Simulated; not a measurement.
# CuI: stress in a strained cell

Aim: deform CuI (equal xx and yy strain of -1 %) and compute stress, forces and field gradients with LAPW, PAW and all-electron datasets made for the crystal.

Method: DFT PBE, scalar-relativistic.

### 1 The starting structure

It takes space group Cmcm (No. 63, orthorhombic). Conventional cell: a = 7.466 Å, b = 7.422 Å, c = 4.307 Å, α = 90.00°, β = 90.00°, γ = 90.00°. Cu (site symmetry m2m) has 2 Cu at 2.46 Å and 3 I at 2.58 to 2.59 Å as nearest neighbours. I (site symmetry m2m) has 3 Cu at 2.58 to 2.59 Å as nearest neighbours.

Coordinates:

```
CELL_PARAMETERS angstrom
3.73317 -3.71109 0.00000
3.73317 3.71109 0.00000
0.00000 0.00000 4.30700
ATOMIC_POSITIONS crystal
Cu 0.42044 0.57956 0.75000
Cu 0.57956 0.42044 0.25000
I 0.77004 0.22996 0.75000
I 0.22996 0.77004 0.25000
```

Atoms are numbered in the order of the input: Cu1, Cu2, I3, I4.

### 2 The deformed structure

Space group Cmcm before, Cmcm after.

### 3 Full-potential LAPW

input.yaml

```yaml
crystal:
  lattice:
    - [3.6958359141, -3.6739755063, 0.0]
    - [3.6958359141, 3.6739755063, 0.0]
    - [0.0, 0.0, 4.30699767]
  atoms:
    - { symbol: Cu, position: [0.42043883, 0.57956117, 0.75] }
    - { symbol: Cu, position: [0.57956117, 0.42043883, 0.25] }
    - { symbol: I, position: [0.77004268, 0.22995732, 0.75] }
    - { symbol: I, position: [0.22995732, 0.77004268, 0.25] }
kpoints:
  mp_grid: { grid: [5, 5, 6] }
  band_path:
    path:
      - [0.0, 0.0, 0.0]
      - [0.5, 0.5, 0.0]
      - [0.4970513089, 0.5029486911, 0.0]
      - [-0.4970513089, 0.4970513089, 0.0]
      - [0.0, 0.0, 0.0]
      - [0.0, 0.0, 0.5]
      - [-0.4970513089, 0.4970513089, 0.5]
      - [0.4970513089, 0.5029486911, 0.5]
      - [0.5, 0.5, 0.5]
    npoints: 5
scf:
  occupations: { method: fermi_dirac, width: 0.02 }
hamiltonian:
  xc: pbe
  pseudopotentials: { kind: all_electron, lapw: { basis_error: 0.0005 } }
output:
  forces: true
  stress: true
  eigenvalues: true
```

Run with:

```bash
dft run input.yaml --threads 1 --pin off --max-ram 4096MiB --backend cpu --events-out ev --progress --plain --runs-dir out
```

The log of the run (excerpt; [...] marks lines left out):

```text
LAPW: plane waves up to 9.584 Å⁻¹, error target 5.0e-4 eV per atom; small_component_spin mean_spin; Cu in spheres of 1.225 Å, 19 of its electrons in bands, Dirac shells []; I in spheres of 1.257 Å, 25 of its electrons in bands, Dirac shells []
[...]
Pseudopotentials: kind: all_electron
Pseudopotential: Cu, LAPW, valence charge 19, Koelling and Harmon's equation, gaussian nucleus
Pseudopotential: I, LAPW, valence charge 25, Koelling and Harmon's equation, gaussian nucleus
Functional definition: PBE
[...]
Crystal: 4 atoms, lattice volume = 116.964 Å³
Basis set: ecut = 349.92872154618306 eV, 1737 PW (Γ), exchange–correlation at level 2
Bands: 53, of which v1, the nominal top of the filled ones, is band 44 counted from 1 (43 counted from 0)
Symmetry: 8 space group operations
Space group: Cmcm (ITA 63), of the structure as read, at distance tolerance 4.9e-5 Å
k-points: 36 of 150
[...]
SCF iter   1: F=—  HF=-477353.406943 eV  |F-HF|=—  |Δ(HF+E_count)|=         —  Δρ=2.04e-2  dr2=5.79e-1  ethr=6.54e-4  ⟨swp⟩=2.1  Hψ=12788  notcnv=0
[...]
the basis was enlarged: its passes take 676.7 KiB over the memory plan, 1 of 1 planned eigensolver slots
[...]
SCF iter  11: F=-477352.706771 eV  HF=-477352.706771 eV  |F-HF|=2.08e-8  |Δ(HF+E_count)|=   1.36e-8  Δρ=1.50e-6  dr2=4.67e-9  ethr=1.69e-11  ⟨swp⟩=3.0  Hψ=5781  notcnv=0
[...]
NSCF: frozen V_eff on 41 k-points
SCF converged after 11 iterations
Free energy (F): -477352.706771 eV
[...]
E sigma→0 (E₀):  -477352.706771 eV
Fermi energy:    9.219512 eV
[...]
--- Forces (eV/Å), atoms counted from 1 ---
  atom   1  Cu    -0.00000000     0.16192417     0.00000000
  atom   2  Cu     0.00000000    -0.16192417     0.00000000
  atom   3  I      0.00000000    -0.31516855     0.00000000
  atom   4  I     -0.00000000     0.31516855     0.00000000
[...]
--- Stress (GPa, compression-positive) ---
        1.032853       0.000000      -0.000000
        0.000000       2.770263       0.000000
       -0.000000       0.000000       2.232932
  P = ⅓ Tr σ = 2.0120 GPa (20.120 kbar)
--- Band table (eV; the first three rows and the last of 36) ---
[...]
```

Wall time 1.8 min (1 thread of Arm Neoverse V2, shared host); peak memory 0.75 GiB.

This run gives: pressure 2.01 GPa; gap 1.06 eV, direct at Γ; largest force 0.315 eV/Å.

### 4 PAW with frozen cores

input.yaml

```yaml
crystal:
  lattice:
    - [3.6958359141, -3.6739755063, 0.0]
    - [3.6958359141, 3.6739755063, 0.0]
    - [0.0, 0.0, 4.30699767]
  atoms:
    - { symbol: Cu, position: [0.42043883, 0.57956117, 0.75] }
    - { symbol: Cu, position: [0.57956117, 0.42043883, 0.25] }
    - { symbol: I, position: [0.77004268, 0.22995732, 0.75] }
    - { symbol: I, position: [0.22995732, 0.77004268, 0.25] }
kpoints:
  mp_grid: { grid: [5, 5, 6] }
scf:
  occupations: { method: fermi_dirac, width: 0.02 }
hamiltonian:
  xc: pbe
  pseudopotentials: { kind: paw }
output:
  forces: true
  stress: true
  eigenvalues: true
  efg: { contact_densities: true }
```

Run with:

```bash
dft run input.yaml --threads 1 --pin off --max-ram 4096MiB --backend cpu --events-out ev --progress --plain --runs-dir out
```

The log of the run (excerpt; [...] marks lines left out):

```text
I: output.efg is read without spin–orbit coupling, which moves field gradients at and beside such atoms by some per cent and up to a factor of two; PAW files take it under magnetization.noncollinear and magnetization.spin_orbit
[...]
Pseudopotentials: kind: paw
Pseudopotential: Cu, paw, valence charge 19, recommended cutoff 420 eV (normal)
Pseudopotential: I, paw, valence charge 17, recommended cutoff 420 eV (normal)
Functional definition: PBE
[...]
Crystal: 4 atoms, lattice volume = 116.964 Å³
Basis set: ecut = 420 eV, 2287 PW (Γ), exchange–correlation on 72×72×60 points (8 copies of the dense FFT grid, shifted against one another)
Bands: 44, of which v1, the nominal top of the filled ones, is band 36 counted from 1 (35 counted from 0)
Symmetry: 8 space group operations
Space group: Cmcm (ITA 63), of the structure as read, at distance tolerance 4.9e-5 Å
k-points: 36 of 150
[...]
--- Stress (GPa, compression-positive) ---
        1.034071       0.000000      -0.000000
        0.000000       2.756044       0.000000
       -0.000000       0.000000       2.226254
  P = ⅓ Tr σ = 2.0055 GPa (20.055 kbar)
--- PAW observables at the nuclei: V_zz in 10²¹ V/m², potentials from the cell's mean, atoms counted from 1 ---
  atom   1  Cu V_zz =    +4.639200   η = 0.4614   by run symmetry: allowed
            electrostatic potential = -3754.318276 V   contact ρ = 147549.596294 e/Å³
  atom   2  Cu V_zz =    +4.639200   η = 0.4614   by run symmetry: allowed
            electrostatic potential = -3754.318276 V   contact ρ = 147549.596294 e/Å³
  atom   3  I  V_zz =   -41.055539   η = 0.4543   by run symmetry: allowed
            electrostatic potential = -8887.255678 V   contact ρ = 1603927.838049 e/Å³
  atom   4  I  V_zz =   -41.055539   η = 0.4543   by run symmetry: allowed
            electrostatic potential = -8887.255678 V   contact ρ = 1603927.838049 e/Å³
--- Band table (eV; the first three rows and the last of 36) ---
[...]
```

Run time: 10 s. Hardware: 1 thread of Arm Neoverse V2, shared host; peak memory 0.48 GiB.

Read from it: pressure 2.01 GPa; gap on the k mesh 1.06 eV; largest force 0.313 eV/Å; Vzz Cu1 4.64 (η = 0.46), I3 -41.1 (η = 0.45) (10²¹ V/m²).

### 5 All-electron PAW on datasets made for the crystal

Edit input.yaml of step 4 so:

```diff
@@ -16,3 +16,3 @@
   xc: pbe
-  pseudopotentials: { kind: paw }
+  pseudopotentials: { kind: all_electron, datasets: crystal }
 output:
```

Run with:

```bash
dft run input.yaml --threads 1 --pin off --max-ram 4096MiB --backend cpu --events-out ev --progress --plain --runs-dir out
```

The log of the run:

```text
hamiltonian.pseudopotentials.datasets: crystal makes datasets for this crystal and solves the spheres of its atoms anew in each pass: cutoff 280.0 eV, the density's 1120.0 eV; for an error of 0.50 meV an atom under PBE, 2.0 meV for the cell; an energy difference from a run of another recipe may be off by several times the error for the cell, under r2SCAN by more, where some 0.1 meV an atom stays at smaller errors; Cu in spheres of 1.222 Å, 11 of its electrons in bands, 8 on its site; I in spheres of 1.339 Å, 7 of its electrons in bands, 10 on its site; only band paths and densities of states list, in semicore columns, the levels of the semicore shells that are solved separately: 3s of Cu, 3p of Cu, 4d of I
I: output.efg is read without spin–orbit coupling, which moves field gradients at and beside such atoms by some per cent and up to a factor of two; PAW files take it under magnetization.noncollinear and magnetization.spin_orbit
Engine: dft
Pseudopotentials: kind: all_electron
Pseudopotential: Cu, paw, valence charge 19, recommended cutoff 280 eV (normal), Koelling and Harmon's equation, gaussian nucleus
Pseudopotential: I, paw, valence charge 17, recommended cutoff 280 eV (normal), Koelling and Harmon's equation, gaussian nucleus
Functional definition: PBE
  parameter kappa = 0.804
  parameter beta = 0.06672455060314922
  exchange = pbe_x(kappa = kappa, mu = beta*pi^2/3)
  correlation = pbe_c(beta = beta)
Crystal: 4 atoms, lattice volume = 116.964 Å³
Basis set: ecut = 280 eV, 1243 PW (Γ), exchange–correlation on 60×60×48 points (8 copies of the dense FFT grid, shifted against one another)
Bands: 22, of which v1, the nominal top of the filled ones, is band 18 counted from 1 (17 counted from 0)
Symmetry: 8 space group operations
Space group: Cmcm (ITA 63), of the structure as read, at distance tolerance 4.9e-5 Å
k-points: 36 of 150
Non-local potential: Cu, projectors of the file, l = 0: 1, l = 1: 1, l = 2: 2
Non-local potential: I, projectors of the file, l = 0: 1, l = 1: 1
PAW form: soft (Blöchl's): semilocal exchange-correlation on the pseudo side does not see the compensation charge
PAW one-centre angular grid: Cu, 590 points (default); XC on its mesh's 1887 points in the sphere
PAW one-centre angular grid: I, 110 points (default); XC on its mesh's 1849 points in the sphere
Initial density: superposition of atomic densities (neutral atoms: chi_scale 0, normalization atom)
Initial wavefunctions: pseudopotential atomic-orbital guess
Functional: x = pbe(κ = 0.804, μ = 0.2195149727645171), c = pbe(β = 0.06672455060314922)
iter 1 solved again at ethr=1.02e-2 eV; its pass at ethr=1.00e-1 eV (dr2=3.67e0 eV) is discarded
SCF iter   1: F=—  HF=-477353.340067 eV  |F-HF|=—  |Δ(HF+E_count)|=         —  Δρ=5.40e-2  dr2=3.09e0  ethr=1.02e-2  ⟨swp⟩=3.8  Hψ=4295  notcnv=0
preconditioner: auto → Resta (q_TF=auto, 2.242 Å⁻¹)  ε∞=9.8  [insulator: Δε(μ)=0.381 eV  Ē_g=6.950 eV  σ=0.020 eV  W_gap=1.00  n_scr=22 (ndim 8)  ℏωp=20.6 eV  f_vac=0.011  D(μ)=0.00/eV (n_scr^D=0)  ε∞_Penn≈9.8]
SCF iter   2: F=—  HF=-477353.270943 eV  |F-HF|=—  |Δ(HF+E_count)|=   6.91e-2  Δρ=2.49e-2  dr2=6.75e-1  ethr=8.59e-3  ⟨swp⟩=3.5  Hψ=2293  notcnv=0
SCF iter   3: F=—  HF=-477352.742968 eV  |F-HF|=—  |Δ(HF+E_count)|=   5.28e-1  Δρ=1.37e-2  dr2=2.01e-1  ethr=1.88e-3  ⟨swp⟩=3.7  Hψ=2273  notcnv=0  defer=2
iter 4 solved again at ethr=3.67e-5 eV; its pass at ethr=5.58e-4 eV (dr2=1.32e-2 eV) is discarded
SCF iter   4: F=—  HF=-477352.705805 eV  |F-HF|=—  |Δ(HF+E_count)|=   3.72e-2  Δρ=2.86e-3  dr2=1.23e-2  ethr=3.67e-5  ⟨swp⟩=3.4  Hψ=3674  notcnv=0  defer=5
SCF iter   5: F=—  HF=-477352.705891 eV  |F-HF|=—  |Δ(HF+E_count)|=   8.59e-5  Δρ=1.72e-3  dr2=4.61e-3  ethr=3.42e-5  ⟨swp⟩=2.1  Hψ=1573  notcnv=0  defer=3
SCF iter   6: F=—  HF=-477352.707304 eV  |F-HF|=—  |Δ(HF+E_count)|=   1.41e-3  Δρ=5.36e-4  dr2=5.48e-4  ethr=1.28e-5  ⟨swp⟩=3.1  Hψ=2008  notcnv=0  defer=2
SCF iter   7: F=—  HF=-477352.707365 eV  |F-HF|=—  |Δ(HF+E_count)|=   6.10e-5  Δρ=1.93e-4  dr2=9.75e-5  ethr=1.52e-6  ⟨swp⟩=2.7  Hψ=1496  notcnv=0  defer=2
SCF iter   8: F=—  HF=-477352.707401 eV  |F-HF|=—  |Δ(HF+E_count)|=   3.67e-5  Δρ=1.03e-4  dr2=2.01e-5  ethr=2.71e-7  ⟨swp⟩=3.1  Hψ=1603  notcnv=0  defer=3
SCF iter   9: F=—  HF=-477352.707431 eV  |F-HF|=—  |Δ(HF+E_count)|=   2.97e-5  Δρ=9.05e-5  dr2=8.60e-6  ethr=5.57e-8  ⟨swp⟩=3.0  Hψ=2039  notcnv=0  defer=1
SCF iter  10: F=—  HF=-477352.707430 eV  |F-HF|=—  |Δ(HF+E_count)|=   9.56e-7  Δρ=1.27e-5  dr2=2.31e-7  ethr=2.39e-8  ⟨swp⟩=3.0  Hψ=1922  notcnv=0
SCF iter  11: F=—  HF=-477352.707430 eV  |F-HF|=—  |Δ(HF+E_count)|=   1.87e-7  Δρ=1.04e-5  dr2=1.11e-7  ethr=6.43e-10  ⟨swp⟩=4.0  Hψ=2246  notcnv=0
SCF iter  12: F=-477352.707430 eV  HF=-477352.707430 eV  |F-HF|=1.51e-8  |Δ(HF+E_count)|=   2.50e-9  Δρ=3.71e-6  dr2=1.48e-8  ethr=3.08e-10  ⟨swp⟩=3.0  Hψ=1546  notcnv=0
SCF 1 converged in 12 iterations: F = -477352.707426 eV  dr2 = 1.48e-8
  Residual-converged pass: ⟨swp⟩=4.0  Hψ=2350  notcnv=0  max |occ|·‖R‖ = 6.6e-6 eV (tolerance 6.7e-6 eV)  dr2=1.22e-8  dr2_onsite=1.51e-8  max |Δocc| = 4.4e-16
SCF converged after 12 iterations
Free energy (F): -477352.707426 eV
Harris-Foulkes:  -477352.707426 eV  (|F-HF|=1.51e-8)
Internal energy: -477352.707426 eV  (E = F + TS)
E sigma→0 (E₀):  -477352.707426 eV
Past the cutoff: the bands carry plane waves up to 1.75 times it, of which those up to 1.5 times it add -0.000583 eV an atom, each by itself; the spheres take 0.000605 eV an atom off the energy for waves past 1.75 times it
By the cutoff:   a pressure is off by up to 0.008 GPa (1.2 times the spheres' own share and the shells' term, over an atom's volume, and 0.004 GPa: a bound that held against runs at twice the plane waves)
Past the cutoffs: a stress includes 0.0045 GPa for waves and charges beyond them, in addition to the slope of what the spheres take
In the spheres:  the bands' charges fall short by 6.3e-7 e at most (sound up to 1e-3), those of shells solved beside the bands by 1.7e-7 e (sound up to 5e-4)
Fermi energy:    9.219468 eV
--- Per-component energies (eV) ---
  The terms above E_closure are by the made datasets' own strengths, without shells solved beside the bands.
--- Forces (eV/Å), atoms counted from 1 ---
  atom   1  Cu    -0.00000000     0.16209451     0.00000000
  atom   2  Cu     0.00000000    -0.16209451     0.00000000
  atom   3  I      0.00000000    -0.31558059     0.00000000
  atom   4  I     -0.00000000     0.31558059     0.00000000
  max |Σ_I F_I| component: 5.55e-17 eV/Å
--- Stress (GPa, compression-positive) ---
        1.030704       0.000000      -0.000000
        0.000000       2.769624       0.000000
       -0.000000       0.000000       2.232631
  P = ⅓ Tr σ = 2.0110 GPa (20.110 kbar)
  It holds what live shells' own plane waves past their cutoff add
--- PAW observables at the nuclei: V_zz in 10²¹ V/m², potentials from the cell's mean, atoms counted from 1 ---
  atom   1  Cu V_zz =    +4.575071   η = 0.4684   by run symmetry: allowed
            electrostatic potential = -3754.210743 V   contact ρ = 147621.319513 e/Å³
  atom   2  Cu V_zz =    +4.575071   η = 0.4684   by run symmetry: allowed
            electrostatic potential = -3754.210743 V   contact ρ = 147621.319513 e/Å³
  atom   3  I  V_zz =   -41.005154   η = 0.4575   by run symmetry: allowed
            electrostatic potential = -8887.226515 V   contact ρ = 1603738.269704 e/Å³
  atom   4  I  V_zz =   -41.005154   η = 0.4575   by run symmetry: allowed
            electrostatic potential = -8887.226515 V   contact ρ = 1603738.269704 e/Å³
--- Band table (eV; the first three rows and the last of 36) ---
  k-point 0: bands = ["-5.2701", "-4.4821", "3.0386", "4.3821", "4.5899", "4.6519", "4.7413", "5.9508", "6.0453", "6.2783", "6.3920", "6.4667", "6.7718", "6.7910", "6.8489", "7.1717", "7.7674", "8.6896", "9.7486", "10.3639"]
  k-point 1: bands = ["-5.1754", "-4.4813", "3.1507", "4.3515", "4.3554", "4.4787", "4.7203", "5.7763", "6.0495", "6.0662", "6.4091", "6.4329", "6.6233", "6.8086", "7.1450", "7.1564", "7.6282", "8.0052", "10.4598", "10.5827"]
  k-point 2: bands = ["-4.9369", "-4.5214", "3.2471", "3.6262", "4.1863", "4.5420", "4.9144", "5.6104", "5.8116", "6.1599", "6.3807", "6.5337", "6.6896", "6.7442", "7.0750", "7.0870", "7.2302", "7.2573", "11.2762", "11.5150"]
  k-point 35: bands = ["-4.6223", "-4.6223", "3.0666", "3.0666", "4.4324", "4.4324", "5.0112", "5.0112", "5.8715", "5.8715", "6.4936", "6.4936", "6.6198", "6.6198", "6.8674", "6.8674", "7.0278", "7.0278", "12.1445", "12.1445"]
```

It took 16 s on 1 thread of Arm Neoverse V2, shared host; peak memory 0.72 GiB.

Read from it: pressure 2.01 GPa; gap on the k mesh 1.06 eV; largest force 0.316 eV/Å; Vzz Cu1 4.58 (η = 0.47), I3 -41.0 (η = 0.46) (10²¹ V/m²).

### 6 Side by side

Stress (GPa, compression positive):

| method | xx | yy | zz | yz | xz | xy |
| --- | --- | --- | --- | --- | --- | --- |
| LAPW | 1.03 | 2.77 | 2.23 | 0.00 | 0.00 | 0.00 |
| PAW | 1.03 | 2.76 | 2.23 | 0.00 | 0.00 | 0.00 |
| crystal datasets | 1.03 | 2.77 | 2.23 | 0.00 | 0.00 | 0.00 |

Forces (eV/Å):

| atom | LAPW x | LAPW y | LAPW z | PAW x | PAW y | PAW z | crystal datasets x | crystal datasets y | crystal datasets z |
| --- | --- | --- | --- | --- | --- | --- | --- | --- | --- |
| Cu1 | 0.000 | 0.162 | 0.000 | 0.000 | 0.163 | 0.000 | 0.000 | 0.162 | 0.000 |
| Cu2 | 0.000 | -0.162 | 0.000 | 0.000 | -0.163 | 0.000 | 0.000 | -0.162 | 0.000 |
| I3 | 0.000 | -0.315 | 0.000 | 0.000 | -0.313 | 0.000 | 0.000 | -0.316 | 0.000 |
| I4 | 0.000 | 0.315 | 0.000 | 0.000 | 0.313 | 0.000 | 0.000 | 0.316 | 0.000 |

| method | pressure (GPa) | gap on the k mesh (eV) | largest force (eV/Å) | Vzz Cu1 (10²¹ V/m²) | Vzz I3 (10²¹ V/m²) | SCF cycles, all passes |
| --- | --- | --- | --- | --- | --- | --- |
| LAPW | 2.01 | 1.06 | 0.315 | – | – | 11 |
| PAW | 2.01 | 1.06 | 0.313 | 4.64 | -41.06 | 8 |
| crystal datasets | 2.01 | 1.06 | 0.316 | 4.58 | -41.01 | 12 |

### 7 Results

| quantity | value |
| --- | --- |
| pressure | LAPW 2.01, PAW 2.01, crystal datasets 2.01 GPa |
| largest shear or deviatoric stress (LAPW) | 0.98 GPa |

In words: The largest part of the stress beyond the pressure is 0.98 GPa in size, in the xx component; the atoms are carried along and not relaxed. No run of the undeformed cell stands beside it, so the pressure holds what the given cell had before the change. PAW: stress within 0.01 GPa of LAPW, forces within 3 meV/Å. Crystal datasets: stress within 0.01 GPa of LAPW, forces within 1 meV/Å. Spin-orbit coupling is left out, though the cell holds I; in elements this heavy it can shift bands and gaps by tenths of an eV.

These are semilocal Kohn-Sham gaps, which aren't the measured quantity. Such gaps usually fall short of the measured ones; spin-orbit coupling, left out here, narrows gaps with I, so the two errors partly cancel.
